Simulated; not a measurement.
Here is a calculation.

The input input.yaml:

```yaml
crystal:
  lattice:
    - [3.6035012298, 0.0, 0.0]
    - [-1.8017506149, 3.1207236076, 0.0]
    - [0.0, 0.0, 6.5255863808]
  atoms:
    - { symbol: Te, position: [0.0, 0.0, 0.7470097] }
    - { symbol: Ti, position: [0.3333333333, 0.6666666667, 0.03326523] }
    - { symbol: S, position: [0.6666666667, 0.3333333333, 0.21972407] }
kpoints:
  mp_grid: { grid: [9, 9, 4] }
scf:
  occupations: { method: gaussian, width: 0.02 }
hamiltonian:
  xc: pbesol
  pseudopotentials: { kind: all_electron, lapw: { basis_error: 0.002 } }
output:
  forces: true
  stress: true
  eigenvalues: true
```

Potentials or basis: all-electron LAPW, scalar-relativistic.

Command:

```bash
$ dft run input.yaml --threads 2 --pin off --max-ram 6144MiB --backend cpu --events-out ev --progress --plain --runs-dir out
```

Problem. Predict the largest force.

Solution. 0.202 eV/Å.

Problem. What does it give for the pressure?

Solution. -2.7 GPa.

Problem. Estimate the band gap on the k mesh.

Solution. None (metal or under the smearing width).

Stress tensor (GPa, compression positive):
```
-3.22  0.00  0.00
 0.00 -3.22  0.00
 0.00  0.00 -1.63
```

Caveat: this functional lacks dispersion, which binds the layers, so the pressure and a relaxed spacing across them are unreliable. The run has no spin-orbit coupling, so splittings on Te are missing.

Cost: the PBEsol single point behind this (3 atoms in its input) needed 14 s of wall time on 2 threads of Arm Neoverse V2, with a peak memory of 0.38 GiB. The host was shared with other jobs. The program was a development build.
